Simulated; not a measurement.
# ClFGeI radical: single points with varied inputs

How do the results and run time of ClFGeI radical respond when the settings are drawn wide?

The runs use an electronic-structure code, Gaussian basis; the settings change from run to run.

**1. The relaxed structure**

The geometry comes from an earlier relaxation with PBE0-D4 in a triple-zeta def2 set; it is a stationary point. I takes a core potential in def2 sets; no spin-orbit term is included.

4 atoms, charge 0, spin multiplicity 2.

Atoms are counted from 1 here; the program's logs count them from 0.

Bond lengths: F1–Ge2 1.735 Å, Ge2–Cl3 2.150 Å, Ge2–I4 2.525 Å. Angles: F1–Ge2–Cl3 104.5°, F1–Ge2–I4 107.6°, Cl3–Ge2–I4 112.1°.

**2. revPBE/def2-mTZVP**

This run has multiplicity 4, restricted open-shell orbitals, atoms shaken by 0.03 Å, high accuracy.

The input, in.yaml:

```yaml
crystal:
  periodic: [false, false, false]
  atoms:
    - {symbol: F, position_ang: [-1.677838, -0.208391, 0.112506]}
    - {symbol: Ge, position_ang: [-0.193341, 0.512501, 0.111579]}
    - {symbol: Cl, position_ang: [0.896093, -0.390587, 1.800580]}
    - {symbol: I, position_ang: [0.959553, -0.024612, -2.122684]}
basis:
  gaussian: {orbitals: def2-mTZVP}
magnetization: {spin_polarized: false, initial_magnetization: 3}
hamiltonian: {xc: {name: revPBE}}
accuracy: high
output: {forces: true}
```

Started as:

```bash
$ dft run in.yaml --threads 4 --pin off --events-out ev --progress --plain --max-ram 10444MiB
```

Log:

```text
Functional definition: revPBE
  name "revPBE"
  cite "Zhang & Yang, Phys. Rev. Lett. 80, 890 (1998) doi:10.1103/PhysRevLett.80.890"
  cite "Perdew, Burke & Ernzerhof, Phys. Rev. Lett. 77, 3865 (1996) doi:10.1103/PhysRevLett.77.3865"
  parameter kappa = 1.245
  parameter beta = 0.06672455060314922
  exchange = pbe_x(kappa = kappa, mu = beta*pi^2/3)
  correlation = pbe_c(beta = beta)
1992 factors; integrals over basis functions are off by at most 2.2e-8 eV
mean field evaluation 1: about -79844.4684 eV, gradient 4.5e1 eV
mean field evaluation 2: about -79844.4686 eV, gradient 4.5e1 eV
mean field evaluation 4: about -79840.1137 eV, gradient 4.2e1 eV
mean field evaluation 8: about -79848.3723 eV, gradient 3.6e0 eV
mean field evaluation 16: about -79848.4147 eV, gradient 3.0e0 eV
mean field evaluation 32: about -79750.2979 eV, gradient 1.6e2 eV
mean field evaluation 64: about -79846.4263 eV, gradient 4.2e0 eV
mean field evaluation 96: about -79836.9617 eV, gradient 2.3e1 eV
mean field -79848.48106549 eV, -2934.3775559123 hartree, gradient 2.3e-8 eV, S^2 3.750000; 9 other end points of the search recorded, 0 dependent functions left out
the calculation of the forces begins
reference -79848.48106902 eV, -2934.3775560420 hartree; 43, 40 occupied and 70, 73 virtual orbitals, 1992 factors
Total energy: -79848.48106902 eV, -2934.3775560420 hartree
Atom 0 at    -1.677838    -0.208391     0.112506 Å, force    -4.486808    -1.681671     0.062439 eV/Å
Atom 1 at    -0.193341     0.512501     0.111579 Å, force     2.354836     2.266772     1.575783 eV/Å
Atom 2 at     0.896093    -0.390587     1.800580 Å, force     0.687734    -0.249354     1.386629 eV/Å
Atom 3 at     0.959553    -0.024612    -2.122684 Å, force     1.444237    -0.335746    -3.024851 eV/Å
Dipole moment:     0.263495     0.117068    -0.428177 e Å
```

Run time: 11 s. Hardware: 4 threads of AMD EPYC 7B13, shared host; peak memory 0.38 GiB.

Largest force 4.792 eV/Å, dipole 2.48 D.

**3. B97M-V/def2-TZVP**

This run has multiplicity 4, finite nuclei, high accuracy.

The input, in.yaml:

```yaml
crystal:
  periodic: [false, false, false]
  atoms:
    - {symbol: F, position_ang: [-1.695259, -0.205263, 0.124159]}
    - {symbol: Ge, position_ang: [-0.124626, 0.531978, 0.131672]}
    - {symbol: Cl, position_ang: [0.890311, -0.376936, 1.794572]}
    - {symbol: I, position_ang: [0.985075, -0.009980, -2.070602]}
basis:
  gaussian: {orbitals: def2-TZVP, nuclear_model: gaussian}
magnetization: {spin_polarized: true, initial_magnetization: 3}
hamiltonian: {xc: {name: B97M-V}}
accuracy: high
output: {forces: true}
```

Same command.

Log, cut to the lines that bear on the results:

```text
Functional definition: B97M-V
  name "B97M-V"
  cite "Mardirossian & Head-Gordon, J. Chem. Phys. 142, 074111 (2015) doi:10.1063/1.4907719"
  cite "Becke, J. Chem. Phys. 107, 8554 (1997) doi:10.1063/1.475007"
  cite "Vydrov & Van Voorhis, J. Chem. Phys. 133, 244103 (2010) doi:10.1063/1.3521275"
  # Of w^i u^j: cxij and so on, Table III.
[...]
  gx(w, u) = cx00 + cx01*u + cx02*u^2 + (cx10 + cx11*u)*w
  gss(w, u) = css00 + css02*u^2 + css10*w + (css32*w^3 + css42*w^4)*u^2
  gos(w, u) = cos00 + cos01*u + cos03*u^3 + cos10*w + cos32*w^3*u^2
[...]
      + integral(e_c_pw_mod_opposite_spin*gos(b97_w_opposite, b97_u_opposite)) + vv10(b, c)
2674 factors; integrals over basis functions are off by at most 1.5e-8 eV
[...]
mean field -79842.13511491 eV, -2934.1443465300 hartree, gradient 6.4e-8 eV, S^2 3.756987; 6 other end points of the search recorded, 0 dependent functions left out
[...]
reference -79842.13511938 eV, -2934.1443466942 hartree; 43, 40 occupied and 123, 126 virtual orbitals, 2674 factors
Total energy: -79842.13511938 eV, -2934.1443466942 hartree
Atom 0 at    -1.695259    -0.205263     0.124159 Å, force    -0.853415     0.101818     0.030596 eV/Å
Atom 1 at    -0.124626     0.531978     0.131672 Å, force    -1.316030     0.444086     2.154941 eV/Å
Atom 2 at     0.890311    -0.376936     1.794572 Å, force     0.563396    -0.130785     1.269781 eV/Å
Atom 3 at     0.985075    -0.009980    -2.070602 Å, force     1.606049    -0.415119    -3.455318 eV/Å
Dipole moment:     0.368974     0.150821    -0.553669 e Å
```

It took 67 s on 4 threads of AMD EPYC 7B13, shared host; peak memory 1.3 GiB.

Largest force 3.833 eV/Å, dipole 3.28 D, ⟨S²⟩ 3.757.

**4. B97/x2c-TZVPPall**

This run has high accuracy.

in.yaml: that of step 3 with these lines changed.

```diff
@@ -8,5 +8,5 @@
 basis:
-  gaussian: {orbitals: def2-TZVP, nuclear_model: gaussian}
-magnetization: {spin_polarized: true, initial_magnetization: 3}
-hamiltonian: {xc: {name: B97M-V}}
+  gaussian: {orbitals: x2c-TZVPPall}
+magnetization: {spin_polarized: true, initial_magnetization: 1}
+hamiltonian: {xc: {name: B97}}
 accuracy: high
```

Same command.

Log, cut to the lines that bear on the results:

```text
Functional definition: B97
  name "B97"
  cite "Becke, J. Chem. Phys. 107, 8554 (1997) doi:10.1063/1.475007"
[...]
      + integral(e_c_pw_opposite_spin*poly(b97_u_opposite, cos0, cos1, cos2))
2831 factors; integrals over basis functions are off by at most 3.4e-8 eV
[...]
mean field -266017.65284058 eV, -9775.9684286501 hartree, gradient 5.9e-8 eV, S^2 0.754107; 0 other end points of the search recorded, 0 dependent functions left out
[...]
reference -266017.65284233 eV, -9775.9684287142 hartree; 56, 55 occupied and 125, 126 virtual orbitals, 2831 factors
Total energy: -266017.65284233 eV, -9775.9684287142 hartree
Relativity: scalar
Atom 0 at    -1.695259    -0.205263     0.124159 Å, force    -0.427074    -0.188315     0.004090 eV/Å
Atom 1 at    -0.124626     0.531978     0.131672 Å, force     0.088924     0.409873    -0.002599 eV/Å
Atom 2 at     0.890311    -0.376936     1.794572 Å, force     0.181659    -0.158502     0.329975 eV/Å
Atom 3 at     0.985075    -0.009980    -2.070602 Å, force     0.156491    -0.063055    -0.331466 eV/Å
Dipole moment:     0.180127     0.264478    -0.138442 e Å
```

Run time: 36 s. Hardware: 4 threads of AMD EPYC 7B13, shared host; peak memory 1.8 GiB.

Largest force 0.467 eV/Å, dipole 1.67 D, ⟨S²⟩ 0.754.

**5. B2GP-PLYP/STO-3G**

in.yaml: that of step 4 with these lines changed.

```diff
@@ -8,6 +8,4 @@
 basis:
-  gaussian: {orbitals: x2c-TZVPPall}
+  gaussian: {orbitals: STO-3G}
 magnetization: {spin_polarized: true, initial_magnetization: 1}
-hamiltonian: {xc: {name: B97}}
-accuracy: high
-output: {forces: true}
+hamiltonian: {xc: {name: B2GP-PLYP}}
```

Same command.

Log, cut to the lines that bear on the results:

```text
Functional definition: B2GP-PLYP
  name "B2GP-PLYP"
  cite "Karton, Tarnopolsky, Lamère, Schatz & Martin, J. Phys. Chem. A 112, 12868 (2008) doi:10.1021/jp801805p"
  cite "Becke, Phys. Rev. A 38, 3098 (1988) doi:10.1103/PhysRevA.38.3098"
  cite "Lee, Yang & Parr, Phys. Rev. B 37, 785 (1988) doi:10.1103/PhysRevB.37.785"
[...]
637 factors; integrals over basis functions are off by at most 2.0e-5 eV
[...]
mean field -257367.82300097 eV, -9458.0930451096 hartree, gradient 6.1e-6 eV, S^2 0.756215; 0 other end points of the search recorded, 0 dependent functions left out
33 core orbitals not correlated: weight in the atoms' cores, before any rotation towards them, 1.000 or more for the frozen orbitals, at most 0.000 for the correlated occupied ones
reference -257367.82307743 eV, -9458.0930479193 hartree; 23, 22 occupied and 3, 4 virtual orbitals, 637 factors
second order -2.00585275 eV of doubles, -0.00000000 eV of singles
Total energy: -257368.54518442 eV, -9458.1195848618 hartree
```

It took 1.1 s on 4 threads of AMD EPYC 7B13, shared host; peak memory 0.25 GiB.

⟨S²⟩ 0.756.

**6. wB97/x2c-TZVPPall**

Set apart from the defaults: multiplicity 4, atoms shaken by 0.03 Å.

The input, in.yaml:

```yaml
crystal:
  periodic: [false, false, false]
  atoms:
    - {symbol: F, position_ang: [-1.691685, -0.178806, 0.088946]}
    - {symbol: Ge, position_ang: [-0.107548, 0.591909, 0.141315]}
    - {symbol: Cl, position_ang: [0.903819, -0.390203, 1.824215]}
    - {symbol: I, position_ang: [1.021422, 0.003936, -2.079672]}
basis:
  gaussian: {orbitals: x2c-TZVPPall}
magnetization: {spin_polarized: true, initial_magnetization: 3}
hamiltonian: {xc: {name: wB97}}
output: {forces: true}
```

Launched as before.

Log, cut to the lines that bear on the results:

```text
Functional definition: wB97
  name "wB97"
  cite "Chai & Head-Gordon, J. Chem. Phys. 128, 084106 (2008) doi:10.1063/1.2834918"
  cite "Becke, J. Chem. Phys. 107, 8554 (1997) doi:10.1063/1.475007"
[...]
  # The coefficients of nought are those of the uniform gas.
[...]
      + integral(e_c_pw_opposite_spin*poly(b97_u_opposite, 1, cos1, cos2, cos3, cos4))
1324 factors; their error is unknown
276 factors; integrals over basis functions are off by at most 3.7e-5 eV
[...]
mean field -266044.26636213 eV, -9776.9464575275 hartree, gradient 9.6e-6 eV, S^2 3.762788; 6 other end points of the search recorded, 0 dependent functions left out
[...]
reference -266044.26635714 eV, -9776.9464573445 hartree; 57, 54 occupied and 124, 127 virtual orbitals, 1324 factors
Total energy: -266044.26635714 eV, -9776.9464573445 hartree
Relativity: scalar
Atom 0 at    -1.691685    -0.178806     0.088946 Å, force    -0.514830     0.326422    -0.050170 eV/Å
Atom 1 at    -0.107548     0.591909     0.141315 Å, force    -1.130150    -0.299320     3.064845 eV/Å
Atom 2 at     0.903819    -0.390203     1.824215 Å, force     0.063057     0.404538     0.479141 eV/Å
Atom 3 at     1.021422     0.003936    -2.079672 Å, force     1.581923    -0.431639    -3.493815 eV/Å
Dipole moment:     0.458719     0.198494    -0.859327 e Å
```

Wall time 27 s (4 threads of AMD EPYC 7B13, shared host); peak memory 0.85 GiB.

Largest force 3.859 eV/Å, dipole 4.77 D, ⟨S²⟩ 3.763.

**7. B2GP-PLYP/def2-TZVPD**

Set apart from the defaults: density fitting with def2-universal-jkfit.

The input, in.yaml:

```yaml
crystal:
  periodic: [false, false, false]
  atoms:
    - {symbol: F, position_ang: [-1.695259, -0.205263, 0.124159]}
    - {symbol: Ge, position_ang: [-0.124626, 0.531978, 0.131672]}
    - {symbol: Cl, position_ang: [0.890311, -0.376936, 1.794572]}
    - {symbol: I, position_ang: [0.985075, -0.009980, -2.070602]}
basis:
  gaussian: {orbitals: def2-TZVPD, fitting: {mean_field: def2-universal-jkfit}}
magnetization: {spin_polarized: true, initial_magnetization: 1}
hamiltonian: {xc: {name: B2GP-PLYP}}
```

Launched as before.

Log, cut to the lines that bear on the results:

```text
Functional definition: B2GP-PLYP
  name "B2GP-PLYP"
  cite "Karton, Tarnopolsky, Lamère, Schatz & Martin, J. Phys. Chem. A 112, 12868 (2008) doi:10.1021/jp801805p"
  cite "Becke, Phys. Rev. A 38, 3098 (1988) doi:10.1103/PhysRevA.38.3098"
  cite "Lee, Yang & Parr, Phys. Rev. B 37, 785 (1988) doi:10.1103/PhysRevB.37.785"
[...]
689 factors; integrals over basis functions are off by at most 1.6e0 eV
[...]
mean field -79824.16095589 eV, -2933.4838083692 hartree, gradient 2.2e-6 eV, S^2 0.762352; 0 other end points of the search recorded, 0 dependent functions left out
19 core orbitals not correlated: weight in the atoms' cores, before any rotation towards them, 1.000 or more for the frozen orbitals, at most 0.000 for the correlated occupied ones
reference -79824.16108346 eV, -2933.4838130573 hartree; 23, 22 occupied and 157, 158 virtual orbitals, 689 factors
second order -35.73596288 eV of doubles, -0.00000000 eV of singles
Total energy: -79837.02603009 eV, -2933.9565911260 hartree
```

It took 6 s on 4 threads of AMD EPYC 7B13, shared host; peak memory 0.59 GiB.

⟨S²⟩ 0.762.

**8. CAM-B3LYP/def2-SVP**

Set apart from the defaults: a grid of angular degree 11, D3(BJ) with three-body dispersion, the search for lower states set to light.

in.yaml: that of step 7 with these lines changed.

```diff
@@ -8,4 +8,5 @@
 basis:
-  gaussian: {orbitals: def2-TZVPD, fitting: {mean_field: def2-universal-jkfit}}
+  gaussian: {orbitals: def2-SVP, final_grid: {core_spheres: 5, valence_spheres: 4, degree: 11}}
 magnetization: {spin_polarized: true, initial_magnetization: 1}
-hamiltonian: {xc: {name: B2GP-PLYP}}
+hamiltonian: {xc: {name: CAM-B3LYP}, dispersion: d3bjatm}
+scf: {lower_state_search: light}
```

Launched as before.

Log, cut to the lines that bear on the results:

```text
Functional definition: CAM-B3LYP
  name "CAM-B3LYP"
  cite "Yanai, Tew & Handy, Chem. Phys. Lett. 393, 51 (2004) doi:10.1016/j.cplett.2004.06.011"
  cite "Iikura, Tsuneda, Yanai & Hirao, J. Chem. Phys. 115, 3540 (2001) doi:10.1063/1.1383587"
  cite "Becke, Phys. Rev. A 38, 3098 (1988) doi:10.1103/PhysRevA.38.3098"
  cite "Lee, Yang & Parr, Phys. Rev. B 37, 785 (1988) doi:10.1103/PhysRevB.37.785"
  cite "Vosko, Wilk & Nusair, Can. J. Phys. 58, 1200 (1980) doi:10.1139/p80-159"
[...]
  # Exact exchange under (alpha + beta erf(omega r))/r, Becke's under what is left of 1/r.
[...]
931 factors; integrals over basis functions are off by at most 5.3e-4 eV
233 factors; integrals over basis functions are off by at most 5.3e-6 eV
[...]
mean field -79850.65533046 eV, -2934.4574586762 hartree, gradient 2.1e-5 eV, S^2 0.756790; 0 other end points of the search recorded, 0 dependent functions left out
reference -79850.65540564 eV, -2934.4574614392 hartree; 42, 41 occupied and 48, 49 virtual orbitals, 931 factors
Total energy: -79850.78795049 eV, -2934.4623323725 hartree
```

Wall time 1.5 s (4 threads of AMD EPYC 7B13, shared host); peak memory 0.33 GiB.

⟨S²⟩ 0.757.

**9. B3LYP/x2c-TZVPPall**

Options: multiplicity 4, coordinates scaled by 0.96, D4 dispersion.

The input, in.yaml:

```yaml
crystal:
  periodic: [false, false, false]
  atoms:
    - {symbol: F, position_ang: [-1.627449, -0.197053, 0.119193]}
    - {symbol: Ge, position_ang: [-0.119641, 0.510699, 0.126405]}
    - {symbol: Cl, position_ang: [0.854698, -0.361858, 1.722789]}
    - {symbol: I, position_ang: [0.945672, -0.009581, -1.987778]}
basis:
  gaussian: {orbitals: x2c-TZVPPall}
magnetization: {spin_polarized: true, initial_magnetization: 3}
hamiltonian: {xc: {name: B3LYP}, dispersion: d4}
```

The command is unchanged.

Log, cut to the lines that bear on the results:

```text
Functional definition: B3LYP
  name "B3LYP"
  cite "Stephens, Devlin, Chabalowski & Frisch, J. Phys. Chem. 98, 11623 (1994) doi:10.1021/j100096a001"
  cite "Becke, Phys. Rev. A 38, 3098 (1988) doi:10.1103/PhysRevA.38.3098"
  cite "Lee, Yang & Parr, Phys. Rev. B 37, 785 (1988) doi:10.1103/PhysRevB.37.785"
  cite "Vosko, Wilk & Nusair, Can. J. Phys. 58, 1200 (1980) doi:10.1139/p80-159"
[...]
1387 factors; integrals over basis functions are off by at most 8.5e-4 eV
[...]
mean field -266024.35284117 eV, -9776.2146491302 hartree, gradient 5.5e-6 eV, S^2 3.754739; 7 other end points of the search recorded, 0 dependent functions left out
reference -266024.35306106 eV, -9776.2146572112 hartree; 57, 54 occupied and 124, 127 virtual orbitals, 1387 factors
Total energy: -266024.60615422 eV, -9776.2239582130 hartree
Relativity: scalar
```

It took 18 s on 4 threads of AMD EPYC 7B13, shared host; peak memory 0.91 GiB.

⟨S²⟩ 3.755.

**10. PBEsol/def2-TZVP**

Options: D3(BJ) dispersion.

The input, in.yaml:

```yaml
crystal:
  periodic: [false, false, false]
  atoms:
    - {symbol: F, position_ang: [-1.695259, -0.205263, 0.124159]}
    - {symbol: Ge, position_ang: [-0.124626, 0.531978, 0.131672]}
    - {symbol: Cl, position_ang: [0.890311, -0.376936, 1.794572]}
    - {symbol: I, position_ang: [0.985075, -0.009980, -2.070602]}
basis:
  gaussian: {orbitals: def2-TZVP}
magnetization: {spin_polarized: true, initial_magnetization: 1}
hamiltonian: {xc: {name: PBEsol}, dispersion: d3bj}
output: {forces: true}
```

Same command.

Log, cut to the lines that bear on the results:

```text
Functional definition: PBEsol
  name "PBEsol"
  cite "Perdew et al., Phys. Rev. Lett. 100, 136406 (2008) doi:10.1103/PhysRevLett.100.136406"
  cite "Perdew, Burke & Ernzerhof, Phys. Rev. Lett. 77, 3865 (1996) doi:10.1103/PhysRevLett.77.3865"
  parent pbesol
[...]
1137 factors; their error is unknown
[...]
mean field -79771.90449439 eV, -2931.5634188299 hartree, gradient 3.0e-5 eV, S^2 0.752182; 2 other end points of the search recorded, 0 dependent functions left out
[...]
reference -79771.90452659 eV, -2931.5634200133 hartree; 42, 41 occupied and 124, 125 virtual orbitals, 1137 factors
Total energy: -79771.96688002 eV, -2931.5657114594 hartree
Atom 0 at    -1.695259    -0.205263     0.124159 Å, force    -0.353031    -0.161584    -0.002700 eV/Å
Atom 1 at    -0.124626     0.531978     0.131672 Å, force     0.229137     0.249734    -0.050895 eV/Å
Atom 2 at     0.890311    -0.376936     1.794572 Å, force     0.083049    -0.070478     0.136278 eV/Å
Atom 3 at     0.985075    -0.009980    -2.070602 Å, force     0.040845    -0.017672    -0.082682 eV/Å
Dipole moment:     0.165438     0.228020    -0.126737 e Å
```

It took 2.8 s on 4 threads of AMD EPYC 7B13, shared host; peak memory 0.29 GiB.

Largest force 0.388 eV/Å, dipole 1.48 D, ⟨S²⟩ 0.752.

**11. The runs in one table**

```
               level  charge  multiplicity  geometry  functions  energy (eV)   time
   revPBE/def2-mTZVP       0             4    shaken        113   -79848.481   11 s
    B97M-V/def2-TZVP       0             4   relaxed        166   -79842.135   67 s
    B97/x2c-TZVPPall       0             2   relaxed        181  -266017.653   36 s
    B2GP-PLYP/STO-3G       0             2   relaxed         59  -257368.545  1.1 s
   wB97/x2c-TZVPPall       0             4    shaken        181  -266044.266   27 s
B2GP-PLYP/def2-TZVPD       0             2   relaxed        199   -79837.026    6 s
  CAM-B3LYP/def2-SVP       0             2   relaxed         90   -79850.788  1.5 s
  B3LYP/x2c-TZVPPall       0             4    scaled        181  -266024.606   18 s
    PBEsol/def2-TZVP       0             2   relaxed        166   -79771.967  2.8 s
```

**12. Summary of results**

| quantity | value |
| --- | --- |
| runs | 9 |
| quickest | B2GP-PLYP/STO-3G, 1.1 s |
| slowest | B97M-V/def2-TZVP, 67 s |
| spread of total energies, same state and geometry | 186245.7 eV |
| dipole, same state and geometry | 1.48 to 1.67 D |

B97M-V/def2-TZVP took 60 times as long as B2GP-PLYP/STO-3G. The jobs differ in tasks and options as well as level. The totals spread over 186246 eV; they can't be compared across methods or bases. Some of these runs are scalar-relativistic and others not, which shifts the totals of all-electron atoms past neon by several eV an atom and more; core potentials, where a basis has them, take the core out of the total altogether. At the PBE0-D4/def2-TZVP geometry and in the same state, the sound runs without point charges leave forces up to 0.47 eV/Å (B97/x2c-TZVPPall).
